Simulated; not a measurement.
# HgSe: stress in a strained cell

HgSe is deformed so: zz strain of +1 %. What stress and forces result, by LAPW, PAW and all-electron datasets made for the crystal?

Method: DFT PBE, scalar-relativistic.

### 1 The system as given

It takes space group F-43m (No. 216, cubic). Conventional cell: a = 6.072 Å, b = 6.072 Å, c = 6.072 Å, α = 90.00°, β = 90.00°, γ = 90.00°. Hg (site symmetry -43m) has 4 Se at 2.63 Å as nearest neighbours. Around Se (site symmetry -43m) lie 4 Hg at 2.63 Å.

Coordinates:

```
CELL_PARAMETERS angstrom
0.00000 3.03600 3.03600
3.03600 0.00000 3.03600
3.03600 3.03600 0.00000
ATOMIC_POSITIONS crystal
Hg 0.00000 0.00000 0.00000
Se 0.75000 0.75000 0.75000
```

Atoms are numbered in the order of the input: Hg1, Se2.

### 2 The deformed structure

Space group F-43m before, I-4m2 after.

### 3 All-electron LAPW

Contents of input.yaml:

```yaml
crystal:
  lattice:
    - [0.0, 3.036, 3.06636]
    - [3.036, 0.0, 3.06636]
    - [3.036, 3.036, 0.0]
  atoms:
    - { symbol: Hg, position: [0.0, 0.0, 0.0] }
    - { symbol: Se, position: [0.75, 0.75, 0.75] }
kpoints:
  mp_grid: { grid: [8, 8, 8] }
  band_path:
    path:
      - [0.0, 0.0, 0.0]
      - [0.5, 0.0, 0.5]
      - [0.75, 0.25, 0.5]
      - [0.5, 0.5, 0.5]
      - [0.0, 0.0, 0.0]
      - [0.5, 0.5, 0.0]
      - [0.6274629938, 0.6274629938, 0.2549259876]
      - [0.3725370062, 0.3725370062, 0.7450740124]
      - [0.0, 0.0, 0.0]
    npoints: 5
scf:
  occupations: { method: fermi_dirac, width: 0.01 }
hamiltonian:
  xc: pbe
  pseudopotentials: { kind: all_electron, lapw: { basis_error: 0.0005 } }
output:
  forces: true
  stress: true
  eigenvalues: true
```

Run with:

```
$ dft run input.yaml --threads 1 --pin off --max-ram 3072MiB --backend cpu --events-out ev --progress --plain --runs-dir out
```

Standard output (excerpt; [...] marks lines left out):

```text
LAPW: plane waves up to 8.848 Å⁻¹, error target 5.0e-4 eV per atom; small_component_spin mean_spin; Se in spheres of 1.263 Å, 24 of its electrons in bands, Dirac shells []; Hg in spheres of 1.375 Å, 44 of its electrons in bands, Dirac shells []
[...]
Pseudopotentials: kind: all_electron
Pseudopotential: Hg, LAPW, valence charge 44, Koelling and Harmon's equation, gaussian nucleus
Pseudopotential: Se, LAPW, valence charge 24, Koelling and Harmon's equation, gaussian nucleus
Functional definition: PBE
[...]
Crystal: 2 atoms, lattice volume = 56.527 Å³
Basis set: ecut = 298.30285697999614 eV, 645 PW (Γ), exchange–correlation at level 2
Bands: 41, of which v1, the nominal top of the filled ones, is band 34 counted from 1 (33 counted from 0)
Symmetry: 8 space group operations
Space group: I-4m2 (ITA 119), of the structure as read, at distance tolerance 3.8e-5 Å
k-points: 59 of 512 (time reversal used)
[...]
SCF iter   1: F=—  HF=-599956.194683 eV  |F-HF|=—  |Δ(HF+E_count)|=         —  Δρ=2.57e-2  dr2=7.45e-1  ethr=1.09e-3  ⟨swp⟩=2.0  Hψ=14932  notcnv=0
[...]
the basis was enlarged: its passes take 199.7 KiB over the memory plan, 1 of 1 planned eigensolver slots
[...]
SCF iter   7: F=-599955.886470 eV  HF=-599955.886470 eV  |F-HF|=8.23e-8  |Δ(HF+E_count)|=   1.23e-6  Δρ=8.52e-6  dr2=2.71e-8  ethr=1.08e-9  ⟨swp⟩=3.0  Hψ=7372  notcnv=0
[...]
NSCF: frozen V_eff on 41 k-points
SCF converged after 7 iterations
Free energy (F): -599955.886470 eV
[...]
E sigma→0 (E₀):  -599955.886440 eV
Entropy (-TS):   -0.000060 eV (-0.030 meV/atom)
Fermi energy:    10.354394 eV
[...]
--- Forces (eV/Å), atoms counted from 1 ---
  atom   1  Hg    -0.00000000    -0.00000000     0.00000000
  atom   2  Se     0.00000000     0.00000000     0.00000000
[...]
--- Stress (GPa, compression-positive) ---
        4.302551       0.000000      -0.000000
        0.000000       4.302551      -0.000000
       -0.000000      -0.000000       4.210968
  P = ⅓ Tr σ = 4.2720 GPa (42.720 kbar)
--- Band table (eV; the first three rows and the last of 59) ---
[...]
```

Wall time 32 s (1 thread of Intel Xeon 6975P-C (Granite Rapids), shared host); peak memory 0.47 GiB.

This run gives: pressure 4.27 GPa; no gap.

### 4 Frozen-core PAW

Contents of input.yaml:

```yaml
crystal:
  lattice:
    - [0.0, 3.036, 3.06636]
    - [3.036, 0.0, 3.06636]
    - [3.036, 3.036, 0.0]
  atoms:
    - { symbol: Hg, position: [0.0, 0.0, 0.0] }
    - { symbol: Se, position: [0.75, 0.75, 0.75] }
kpoints:
  mp_grid: { grid: [8, 8, 8] }
scf:
  occupations: { method: fermi_dirac, width: 0.01 }
hamiltonian:
  xc: pbe
  pseudopotentials: { kind: paw }
output:
  forces: true
  stress: true
  eigenvalues: true
  efg: { contact_densities: true }
```

Run with:

```
$ dft run input.yaml --threads 1 --pin off --max-ram 3072MiB --backend cpu --events-out ev --progress --plain --runs-dir out
```

Standard output (excerpt; [...] marks lines left out):

```text
Hg: output.efg is read without spin–orbit coupling, which moves field gradients at and beside such atoms by some per cent and up to a factor of two; PAW files take it under magnetization.noncollinear and magnetization.spin_orbit
[...]
Pseudopotentials: kind: paw
Pseudopotential: Hg, paw, valence charge 20, recommended cutoff 420 eV (normal)
Pseudopotential: Se, paw, valence charge 16, recommended cutoff 420 eV (normal)
[... 1 set-up line as earlier in the session ...]
[...]
Crystal: 2 atoms, lattice volume = 56.527 Å³
Basis set: ecut = 420 eV, 1091 PW (Γ), exchange–correlation on 60×60×60 points (8 copies of the dense FFT grid, shifted against one another)
Bands: 22, of which v1, the nominal top of the filled ones, is band 18 counted from 1 (17 counted from 0)
[... 2 set-up lines as earlier in the session ...]
[...]
Free energy (F): -19282.899192 eV
[...]
E sigma→0 (E₀):  -19282.899162 eV
Entropy (-TS):   -0.000060 eV (-0.030 meV/atom)
Fermi energy:    8.793988 eV
[...]
--- Forces (eV/Å), atoms counted from 1 ---
  atom   1  Hg     0.00000000    -0.00000000    -0.00000000
  atom   2  Se    -0.00000000     0.00000000    -0.00000000
[...]
--- Stress (GPa, compression-positive) ---
        4.297669      -0.000000      -0.000000
       -0.000000       4.297669      -0.000000
       -0.000000      -0.000000       4.205970
  P = ⅓ Tr σ = 4.2671 GPa (42.671 kbar)
--- PAW observables at the nuclei: V_zz in 10²¹ V/m², potentials from the cell's mean, atoms counted from 1 ---
  atom   1  Hg V_zz =    -0.596219   η = 0.0000   by run symmetry: allowed
            electrostatic potential = -16788.629345 V   contact ρ = 14129202.809327 e/Å³
  atom   2  Se V_zz =    +0.248049   η = 0.0000   by run symmetry: allowed
            electrostatic potential = -4711.197618 V   contact ρ = 262885.196017 e/Å³
--- Band table (eV; the first three rows and the last of 59) ---
[... band rows left out ...]
[...]
```

It took 4.1 s on 1 thread of Intel Xeon 6975P-C (Granite Rapids), shared host; peak memory 0.47 GiB.

In short: pressure 4.27 GPa; no gap; Vzz Hg1 -0.60 (η = 0.00), Se2 0.25 (η = 0.00) (10²¹ V/m²).

### 5 All-electron PAW on datasets made for the crystal

Changes to input.yaml since step 4:

```diff
@@ -14,3 +14,3 @@
   xc: pbe
-  pseudopotentials: { kind: paw }
+  pseudopotentials: { kind: all_electron, datasets: crystal }
 output:
```

Run with:

```
$ dft run input.yaml --threads 1 --pin off --max-ram 3072MiB --backend cpu --events-out ev --progress --plain --runs-dir out
```

Standard output (excerpt; [...] marks lines left out):

```text
[...]
Hg: output.efg is read without spin–orbit coupling, which moves field gradients at and beside such atoms by some per cent and up to a factor of two; PAW files take it under magnetization.noncollinear and magnetization.spin_orbit
[...]
[... 1 set-up line as earlier in the session ...]
Pseudopotential: Hg, paw, valence charge 20, recommended cutoff 240 eV (normal), Koelling and Harmon's equation, gaussian nucleus
Pseudopotential: Se, paw, valence charge 16, recommended cutoff 240 eV (normal), Koelling and Harmon's equation, gaussian nucleus
[... 1 set-up line as earlier in the session ...]
[...]
Crystal: 2 atoms, lattice volume = 56.527 Å³
Basis set: ecut = 240 eV, 515 PW (Γ), exchange–correlation on 48×48×48 points (8 copies of the dense FFT grid, shifted against one another)
Bands: 13, of which v1, the nominal top of the filled ones, is band 9 counted from 1 (8 counted from 0)
[... 1 set-up line as earlier in the session ...]
[...]
  atom   1  Hg    -0.00000000    -0.00000000     0.00000000
  atom   2  Se    -0.00000000     0.00000000    -0.00000000
[...]
--- Stress (GPa, compression-positive) ---
        4.302550      -0.000000      -0.000000
        0.000000       4.302550      -0.000000
       -0.000000      -0.000000       4.210929
  P = ⅓ Tr σ = 4.2720 GPa (42.720 kbar)
  It holds what live shells' own plane waves past their cutoff add
--- PAW observables at the nuclei: V_zz in 10²¹ V/m², potentials from the cell's mean, atoms counted from 1 ---
  atom   1  Hg V_zz =    -0.596280   η = 0.0000   by run symmetry: allowed
            electrostatic potential = -16788.502854 V   contact ρ = 14120482.275809 e/Å³
  atom   2  Se V_zz =    +0.261072   η = 0.0000   by run symmetry: allowed
            electrostatic potential = -4711.162783 V   contact ρ = 262955.631777 e/Å³
--- Band table (eV; the first three rows and the last of 59) ---
  k-point 0: bands = ["-3.0837", "3.2026", "3.2075", "3.2075", "3.9365", "3.9460", "9.4056", "10.3211", "10.3537", "10.3537", "15.8505"]
[...]
```

Wall time 7.2 s (1 thread of Intel Xeon 6975P-C (Granite Rapids), shared host); peak memory 0.59 GiB.

In short: pressure 4.27 GPa; no gap; Vzz Hg1 -0.60 (η = 0.00), Se2 0.26 (η = 0.00) (10²¹ V/m²).

### 6 Side by side

Stress (GPa, compression positive):

```tsv
method	xx	yy	zz	yz	xz	xy
LAPW	4.30	4.30	4.21	0.00	0.00	0.00
PAW	4.30	4.30	4.21	0.00	0.00	0.00
crystal datasets	4.30	4.30	4.21	0.00	0.00	0.00
```

```
          method  pressure (GPa)  Vzz Hg1 (10²¹ V/m²)  Vzz Se2 (10²¹ V/m²)  SCF cycles, all passes
            LAPW            4.27                    –                    –                       7
             PAW            4.27                -0.60                 0.25                       6
crystal datasets            4.27                -0.60                 0.26                       8
```

### 7 Summary of results

| quantity | value |
| --- | --- |
| pressure | LAPW 4.27, PAW 4.27, crystal datasets 4.27 GPa |
| largest shear or deviatoric stress (LAPW) | 0.06 GPa |

In words: The largest part of the stress beyond the pressure is 0.06 GPa in size, in the zz component; the atoms are carried along and not relaxed. No run of the undeformed cell stands beside it, so the pressure holds what the given cell had before the change. PAW: stress within 0.01 GPa of LAPW. Crystal datasets: stress within 0.01 GPa of LAPW. Spin-orbit coupling is left out, though the cell holds Hg; in elements this heavy it can shift bands and gaps by tenths of an eV.
